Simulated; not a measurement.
**MgPd: random packings**

Aim: for MgPd, throw the atoms together at random, relax, and see how far above the crystal the cells end.

Method: DFT PBE, scalar-relativistic, plane waves, PAW.

3 further runs of the same task are left out: 2 that didn't finish, 1 set aside as unsound or not needed.

**1. The starting structure**

Symmetry: Pm-3m, No. 221, cubic system. Conventional cell: a = 3.186 Å, b = 3.186 Å, c = 3.186 Å, α = 90.00°, β = 90.00°, γ = 90.00°. Around Mg (site symmetry m-3m) lie 8 Pd at 2.76 Å. Around Pd (site symmetry m-3m) lie 8 Mg at 2.76 Å.

As a file:

```
Mg Pd
1.0
     3.18606    0.00000    0.00000
     0.00000    3.18606    0.00000
     0.00000    0.00000    3.18606
Mg Pd
1 1
Direct
  0.00000 0.00000 0.00000
  0.50000 0.50000 0.50000
```

This cell was relaxed beforehand with the same method: volume 16.17 Å³/atom, gap on the mesh none (metal).

Its energy, with the smearing taken to zero, is -8898.0991 eV for the 2-atom cell on a 14×14×14 mesh; differences below count from it.

**2. Next cell: atoms packed at random at 1.16 times the crystal's volume**

4 Mg, 4 Pd were thrown into a skewed cell at random, at 1.16 times a reference volume of the solid, and pushed apart as soft spheres.

The cell holds 4 Mg, 4 Pd: a = 5.185 Å, b = 5.180 Å, c = 5.767 Å, α = 83.89°, β = 87.29°, γ = 102.33°.

**3. Relaxing on a coarse mesh**

Cell and atoms move without symmetry, on a coarse mesh with loose thresholds.

Input file input.yaml:

```yaml
crystal:
  lattice:
    - [5.152605, -0.561241, 0.14477]
    - [-0.561241, 5.140496, 0.299367]
    - [0.14477, 0.299367, 5.757434]
  atoms:
    - { symbol: Mg, position: [0.294761552, 0.6663374509, 0.048575537] }
    - { symbol: Mg, position: [0.8473526736, 0.7427596339, 0.3070879999] }
    - { symbol: Mg, position: [0.3754706949, 0.1627195577, 0.2245597153] }
    - { symbol: Mg, position: [0.886683404, 0.2200411565, 0.0075385532] }
    - { symbol: Pd, position: [0.9566425895, 0.2613173459, 0.5010733838] }
    - { symbol: Pd, position: [0.4631490951, 0.235695812, 0.726510146] }
    - { symbol: Pd, position: [0.8358961859, 0.7416940512, 0.8110476012] }
    - { symbol: Pd, position: [0.3688509894, 0.7283851444, 0.5600703245] }
  symmetry: { detect: false }
basis:
  ecutwfc: 420
kpoints:
  mp_grid: { grid: [3, 3, 2], shift: [0.0, 0.0, 0.5] }
hamiltonian:
  xc: pbe
scf:
  occupations: { method: gaussian, width: 0.1 }
  lower_state_search: "off"
output:
  forces: true
  stress: true
  eigenvalues: true
relax:
  adjacent_minimum: "off"
  f_tol: 0.04
  max_steps: 70
  cell: { stress_tol: 0.3 }
```

On the command line:

```bash
$ dft run input.yaml --threads 2 --pin off --max-ram 4096MiB --backend cpu --events-out ev --progress --plain --runs-dir out
```

Standard output (excerpt; [...] marks lines left out):

```text
Warning: RAYON_NUM_THREADS=2 ignored (pool sized by the plan → 2); use --threads N
[...]
Pseudopotentials: kind: paw
Pseudopotential: Mg, paw, valence charge 10, recommended cutoff 420 eV (normal), Mg.paw
Pseudopotential: Pd, paw, valence charge 18, recommended cutoff 420 eV (normal), Pd.paw
Functional definition: PBE
[...]
Crystal: 8 atoms, lattice volume = 150.065 Å³
Basis set: ecut = 420 eV, 2953 PW (Γ), exchange–correlation on 72×72×80 points (8 copies of the dense FFT grid, shifted against one another)
Bands: 68, of which v1, the nominal top of the filled ones, is band 56 counted from 1 (55 counted from 0)
Symmetry: 1 space group operations
k-points: 9 of 18 (time reversal used)
[...]
relax step  10: F+E_penalty+E_count = -35592.52591819 eV  Δ(F+E_penalty+E_count) = -1.699e-1 eV  max|allowed force component| = 8.942e-2 eV/Å  Δτ_max = 0.2000 Å  P = +0.112 GPa  Ω = 128.766 Å³  energy of the carried Pulay correction = +3.777e-3 eV  (7 SCF iters, dr2 threshold 8.00e-7 eV, accepted)
[...]
relax step  12: F+E_penalty+E_count = -35592.55559402 eV  Δ(F+E_penalty+E_count) = -3.025e-3 eV  max|allowed force component| = 5.288e-3 eV/Å  Δτ_max = 0.0424 Å  P = +0.060 GPa  Ω = 128.652 Å³  energy of the carried Pulay correction = +3.799e-3 eV  (6 SCF iters, dr2 threshold 8.00e-7 eV, accepted)
relax step  13: F+E_penalty+E_count = -35592.55611125 eV  Δ(F+E_penalty+E_count) = -5.172e-4 eV  max|allowed force component| = 1.371e-3 eV/Å  Δτ_max = 0.0032 Å  P = -0.024 GPa  Ω = 128.729 Å³  energy of the carried Pulay correction = +3.784e-3 eV  (6 SCF iters, dr2 threshold 4.39e-7 eV, accepted)
```

**4. The log goes on: atoms packed at random at 1.16 times the crystal's volume**

Output, continued:

```text
relax step  14: F+E_penalty+E_count = -35592.59040555 eV  Δ(F+E_penalty+E_count) = -3.429e-2 eV  max|allowed force component| = 1.428e-3 eV/Å  Δτ_max = 0.0000 Å  P = +0.595 GPa  Ω = 128.729 Å³  stress off target by 1.30e0 GPa  SCF on the basis re-selected at this cell (its energy is not comparable with the rows above)  (6 SCF iters)
relax step  15: F+E_penalty+E_count = -35592.59426199 eV  Δ(F+E_penalty+E_count) = -3.856e-3 eV  max|allowed force component| = 1.736e-3 eV/Å  Δτ_max = 0.0007 Å  P = +0.130 GPa  Ω = 129.353 Å³  energy of the carried Pulay correction = -1.193e-4 eV  (6 SCF iters, dr2 threshold 8.00e-7 eV, accepted)
iter 1 solved again at ethr=5.78e-9 eV; its pass at ethr=3.10e-3 eV (dr2=6.47e-6 eV) is discarded
SCF iter   1: F=—  HF=-35592.594327 eV  |F-HF|=—  |Δ(HF+E_count)|=         —  Δρ=5.80e-5  dr2=1.16e-7  ethr=5.78e-9  ⟨swp⟩=3.1  Hψ=3970  notcnv=0
preconditioner: auto → Kerker (q_TF=auto, 2.664 Å⁻¹)  [metal: Δε(μ)=0.057 eV  Ē_g=7.763 eV  σ=0.100 eV  W_gap=0.31  n_scr=42 (ndim 8)  ℏωp=22.6 eV  f_vac=0.000  D(μ)=2.69/eV (n_scr^D=16)]
SCF iter   2: F=—  HF=-35592.594349 eV  |F-HF|=—  |Δ(HF+E_count)|=   2.22e-5  Δρ=2.94e-5  dr2=2.91e-8  ethr=1.04e-10  ⟨swp⟩=2.0  Hψ=829  notcnv=0
iter 3 did not close the SCF: its close was put off for the readings that it lacked (scf_convergence_deferred on its scf_iter line)
SCF iter   3: F=-35592.594354 eV  HF=-35592.594354 eV  |F-HF|=5.36e-9  |Δ(HF+E_count)|=   4.44e-6  Δρ=1.21e-6  dr2=4.34e-10  ethr=2.60e-11  ⟨swp⟩=2.1  Hψ=806  notcnv=0
iter 4 did not close the SCF: its close was put off for the readings that it lacked (scf_convergence_deferred on its scf_iter line)
SCF iter   4: F=-35592.594354 eV  HF=-35592.594354 eV  |F-HF|=7.28e-12  |Δ(HF+E_count)|=   5.46e-9  Δρ=2.68e-7  dr2=7.72e-11  ethr=1.00e-12  ⟨swp⟩=1.0  Hψ=612  notcnv=0
iter 5 did not close the SCF: its close was put off for the readings that it lacked (scf_convergence_deferred on its scf_iter line)
SCF iter   5: F=-35592.594354 eV  HF=-35592.594354 eV  |F-HF|=0.00e0  |Δ(HF+E_count)|=  1.46e-11  Δρ=5.40e-8  dr2=2.68e-12  ethr=1.00e-12  ⟨swp⟩=1.0  Hψ=612  notcnv=0
iter 6 did not close the SCF: its close was put off for the readings that it lacked (scf_convergence_deferred on its scf_iter line)
SCF iter   6: F=-35592.594354 eV  HF=-35592.594354 eV  |F-HF|=0.00e0  |Δ(HF+E_count)|=  7.28e-12  Δρ=1.60e-8  dr2=3.15e-13  ethr=1.00e-12  ⟨swp⟩=1.0  Hψ=612  notcnv=0
SCF iter   7: F=-35592.594354 eV  HF=-35592.594354 eV  |F-HF|=7.28e-12  |Δ(HF+E_count)|=    0.00e0  Δρ=4.82e-9  dr2=3.08e-14  ethr=1.00e-12  ⟨swp⟩=1.0  Hψ=1260  notcnv=0
SCF 16 converged in 7 iterations: F = -35592.594354 eV  dr2 = 3.08e-14
relax step  16: F+E_penalty+E_count = -35592.59435379 eV  Δ(F+E_penalty+E_count) = -9.180e-5 eV  max|allowed force component| = 1.738e-3 eV/Å  Δτ_max = 0.0000 Å  P = +0.129 GPa  Ω = 129.353 Å³  stress off target by 2.54e-1 GPa  SCF on the basis re-selected at this cell (its energy is not comparable with the rows above)  (7 SCF iters)
basis re-selected at this cell: Δ(F+E_penalty+E_count) = -9.180e-5 eV, ΔP = -0.001 GPa vs the last step (what re-selecting the basis moved, of the pressure what is left beyond the Pulay correction that the steps carried, after the strain that the cell walked since its last selection, with what the two solves' SCF thresholds leave and, on support functions, any second-order correction that the steps lacked; it is no measure of the basis error at this ecutwfc). This SCF's stress stands 2.54e-1 GPa from its target on what of the cell is left free (relax.cell.stress_tol is 3.00e-1 GPa) and its largest allowed force component is 1.74e-3 eV/Å (relax.f_tol is 4.00e-2 eV/Å): within both
SCF converged after 7 iterations
Free energy (F): -35592.594354 eV
Harris-Foulkes:  -35592.594354 eV  (|F-HF|=7.28e-12)
Internal energy: -35592.580917 eV  (E = F + TS)
E sigma→0 (E₀):  -35592.587636 eV
Entropy (-TS):   -0.013437 eV (-1.680 meV/atom)
Fermi energy:    13.381115 eV
--- Per-component energies (eV) ---
  E_band       = -2142.790190
  E_kinetic    = 2368.004929
  E_local      = -14201.141094  (includes V_loc(G=0)·N_el)
  E_nonlocal   = 1248.233983
  E_hartree    = 5437.282000
  E_xc         = -794.917738
  E_vxc        = -1001.588891  (∫ρ·V_xc dr)
  E_paw        = -16171.027304  (= ΣΔE_a)
  E_vpaw       = -1430.863895  (= ΣTr[D̂ρ^β])
  E_aug_tail   = 0.000790  (compensation charges beyond the density's cutoff)
  E_ewald      = -13479.016483
  E_smearing   = -0.013437  (= −TS)
  E_closure    = 0.000000  (closes the sum)
  Σ components = -35592.594354   (vs F -35592.594354, Δ=0.00e0)
--- Forces (eV/Å), atoms counted from 1 ---
  atom   1  Mg    -0.00005398     0.00031267     0.00028334
  atom   2  Mg     0.00008267    -0.00042006    -0.00026449
  atom   3  Mg     0.00006528    -0.00033127    -0.00029640
  atom   4  Mg     0.00004642     0.00045739     0.00029435
  atom   5  Pd    -0.00143990    -0.00074619    -0.00098491
  atom   6  Pd     0.00115281     0.00101390     0.00101393
  atom   7  Pd     0.00173784     0.00044411     0.00098722
  atom   8  Pd    -0.00159116    -0.00073054    -0.00103313
  max |Σ_I F_I| component: 8.41e-8 eV/Å
--- Stress (GPa, compression-positive) ---
        0.212090      -0.058060       0.064570
       -0.058060       0.110320       0.015332
        0.064570       0.015332       0.064168
  P = ⅓ Tr σ = 0.1289 GPa (1.289 kbar)
--- Band table (eV; the first three rows and the last of 9) ---
  k-point 0: bands = ["-71.0906", "-71.0884", "-71.0849", "-71.0846", "-61.8512", "-61.8502", "-61.8487", "-61.8486", "-36.8947", "-36.8943", "-36.8378", "-36.8292", "-36.8288", "-36.8282", "-36.8216", "-36.8166", "-36.8158", "-36.8076", "-36.8031", "-36.8026", "-28.6378", "-28.6377", "-28.6079", "-28.6072", "-28.6036", "-28.6024", "-28.6013", "-28.6011", "-28.5955", "-28.5938", "-28.5916", "-28.5916", "6.2653", "8.6296", "8.7840", "8.7994", "9.3139", "9.3753", "9.5686", "9.9032", "9.9064", "10.1166", "10.1515", "10.3964", "10.4435", "10.8578", "10.9336", "10.9367", "10.9659", "11.2126", "11.2662", "11.3022", "11.3848", "11.3945", "13.3575", "13.4141", "13.5941", "13.6370", "13.9345", "16.3413", "17.2642", "17.2765", "17.9827", "18.2744", "19.1752", "19.2269", "19.3004", "22.3898"]
  k-point 1: bands = ["-71.0896", "-71.0870", "-71.0861", "-71.0857", "-61.8507", "-61.8496", "-61.8492", "-61.8490", "-36.8761", "-36.8753", "-36.8399", "-36.8392", "-36.8343", "-36.8342", "-36.8309", "-36.8282", "-36.8140", "-36.8045", "-36.8034", "-36.8003", "-28.6303", "-28.6299", "-28.6159", "-28.6145", "-28.6044", "-28.6039", "-28.6023", "-28.6022", "-28.5943", "-28.5922", "-28.5922", "-28.5906", "6.5332", "8.7194", "8.8016", "8.8521", "9.5536", "9.5843", "9.6229", "9.7401", "9.8418", "10.1934", "10.2687", "10.3105", "10.4219", "10.6028", "10.6274", "10.9045", "10.9712", "11.0146", "11.0852", "11.1418", "11.3383", "11.3764", "12.4166", "12.7272", "13.5963", "13.8749", "14.4463", "16.9038", "17.6756", "18.2693", "18.5081", "18.6666", "19.0566", "19.8692", "20.2884", "20.7036"]
  k-point 2: bands = ["-71.0887", "-71.0880", "-71.0867", "-71.0852", "-61.8503", "-61.8500", "-61.8495", "-61.8488", "-36.8768", "-36.8741", "-36.8386", "-36.8378", "-36.8332", "-36.8303", "-36.8267", "-36.8186", "-36.8159", "-36.8142", "-36.8083", "-36.8046", "-28.6312", "-28.6300", "-28.6152", "-28.6149", "-28.6037", "-28.6019", "-28.6011", "-28.5987", "-28.5964", "-28.5959", "-28.5937", "-28.5926", "7.6581", "8.2406", "8.5551", "9.0106", "9.6613", "9.7122", "9.7776", "9.7958", "9.8194", "9.8667", "10.0275", "10.1501", "10.3318", "10.4110", "10.5618", "10.8388", "10.8481", "10.8852", "10.9325", "11.0146", "11.0268", "11.2148", "11.3041", "12.2993", "14.3728", "15.4675", "15.8155", "16.0682", "17.9187", "18.7831", "18.8520", "19.4609", "19.5764", "20.5641", "20.6387", "21.2431"]
  k-point 8: bands = ["-71.0900", "-71.0889", "-71.0857", "-71.0838", "-61.8510", "-61.8505", "-61.8491", "-61.8482", "-36.8960", "-36.8925", "-36.8393", "-36.8317", "-36.8294", "-36.8195", "-36.8178", "-36.8175", "-36.8161", "-36.8142", "-36.8054", "-36.7990", "-28.6392", "-28.6375", "-28.6078", "-28.6078", "-28.6057", "-28.6030", "-28.6020", "-28.5982", "-28.5969", "-28.5952", "-28.5927", "-28.5905", "7.0398", "8.7129", "8.9288", "9.1771", "9.1798", "9.2400", "9.4793", "9.4886", "9.6639", "9.7418", "9.9467", "10.1838", "10.3458", "10.6472", "10.8459", "10.9709", "11.0020", "11.0105", "11.2189", "11.2561", "11.3971", "11.8394", "11.9729", "12.9205", "13.5235", "14.8002", "14.9516", "15.2601", "16.6124", "18.9463", "19.3920", "19.9586", "20.3108", "20.7331", "20.7912", "21.6618"]
--- Relaxed structure (14 steps of the walk, 14 accepted, 2 SCFs on fresh bases) ---
  F+E_penalty+E_count = -35592.59435379 eV   max|allowed force component| = 1.738e-3 eV/Å   (the final SCF, on the basis selected at the relaxed cell)
  cell:  # Å, volume = 129.3527 Å³
    - [5.322868620400396, -1.250468123543711, 0.8990373473629368]
    - [-1.2177773557148677, 5.342895796563169, 0.8778164722250842]
    - [1.0498881858665283, 1.0680542067512209, 5.264679737004189]
  atoms:
    - { symbol: Mg, position: [0.37998654739189824, 0.7183317981512054, -0.10158341817737607] }
    - { symbol: Mg, position: [0.8772115828858309, 0.7214055134190072, 0.3981980014158374] }
    - { symbol: Mg, position: [0.3772074641828053, 0.22139998450973492, 0.39820109407287696] }
    - { symbol: Mg, position: [0.8799938915639801, 0.21833609168377233, -0.1015834561007831] }
    - { symbol: Pd, position: [0.8769000304700469, 0.2217292735280083, 0.39844528714432037] }
    - { symbol: Pd, position: [0.3803107584657765, 0.21800197263192378, 0.898170507575943] }
    - { symbol: Pd, position: [0.8802898643913762, 0.7180157169610232, 0.898173639886608] }
    - { symbol: Pd, position: [0.37690704504828787, 0.7217298016153255, 0.398441605082573] }
```

Run time: 42 s. Hardware: 2 threads of Intel Xeon 6975P-C (Granite Rapids), shared host; peak memory 0.49 GiB.

Relaxation path:

| step | energy from step 1 (eV/cell) | largest force component (eV/Å) | pressure (GPa) | volume (Å³) |
| --- | --- | --- | --- | --- |
| 1 | 0.0000 | 1.2678 | -5.83 | 150.07 |
| 2 | -1.2071 | 0.6760 | -1.17 | 138.65 |
| 3 | -1.6105 | 0.2787 | 1.10 | 134.73 |
| 4 | -1.7682 | 0.0655 | -0.13 | 136.58 |
| 5 | -1.9559 | 0.2643 | -0.22 | 136.49 |
| 6 | -2.2254 | 0.2948 | -0.15 | 135.46 |
| 7 | -2.5356 | 0.4597 | 0.02 | 134.03 |
| 8 | -2.8897 | 0.4008 | 0.03 | 132.37 |
| 9 | -3.2608 | 0.2989 | -0.68 | 130.82 |
| 10 | -3.4306 | 0.0894 | 0.11 | 128.77 |
| 11 | -3.4573 | 0.0200 | -0.35 | 129.11 |
| 12 | -3.4603 | 0.0053 | 0.06 | 128.65 |
| 13 | -3.4608 | 0.0014 | -0.02 | 128.73 |
| 14 | -3.4951 | 0.0014 | 0.60 | 128.73 |
| 15 | -3.4990 | 0.0017 | 0.13 | 129.35 |
| 16 | -3.4991 | 0.0017 | 0.13 | 129.35 |

Step 1 is the start. Steps 14, 16 repeat the geometry before on a plane-wave basis chosen anew for that cell, so the energy can jump there without any move; the table keeps such jumps.

| input's cell | before | after | change |
| --- | --- | --- | --- |
| a (Å) | 5.185 | 5.541 | +6.9 % |
| b (Å) | 5.180 | 5.550 | +7.1 % |
| c (Å) | 5.767 | 5.474 | -5.1 % |
| α (°) | 83.89 | 72.67 | -11.22° |
| β (°) | 87.29 | 72.77 | -14.53° |
| γ (°) | 102.33 | 113.73 | +11.40° |
| volume (Å³/atom) | 18.76 | 16.17 | -13.8 % |

The atom that moved most is Mg3, by 1.09 Å, apart from the change of the cell.

[end of part 1 of 3]
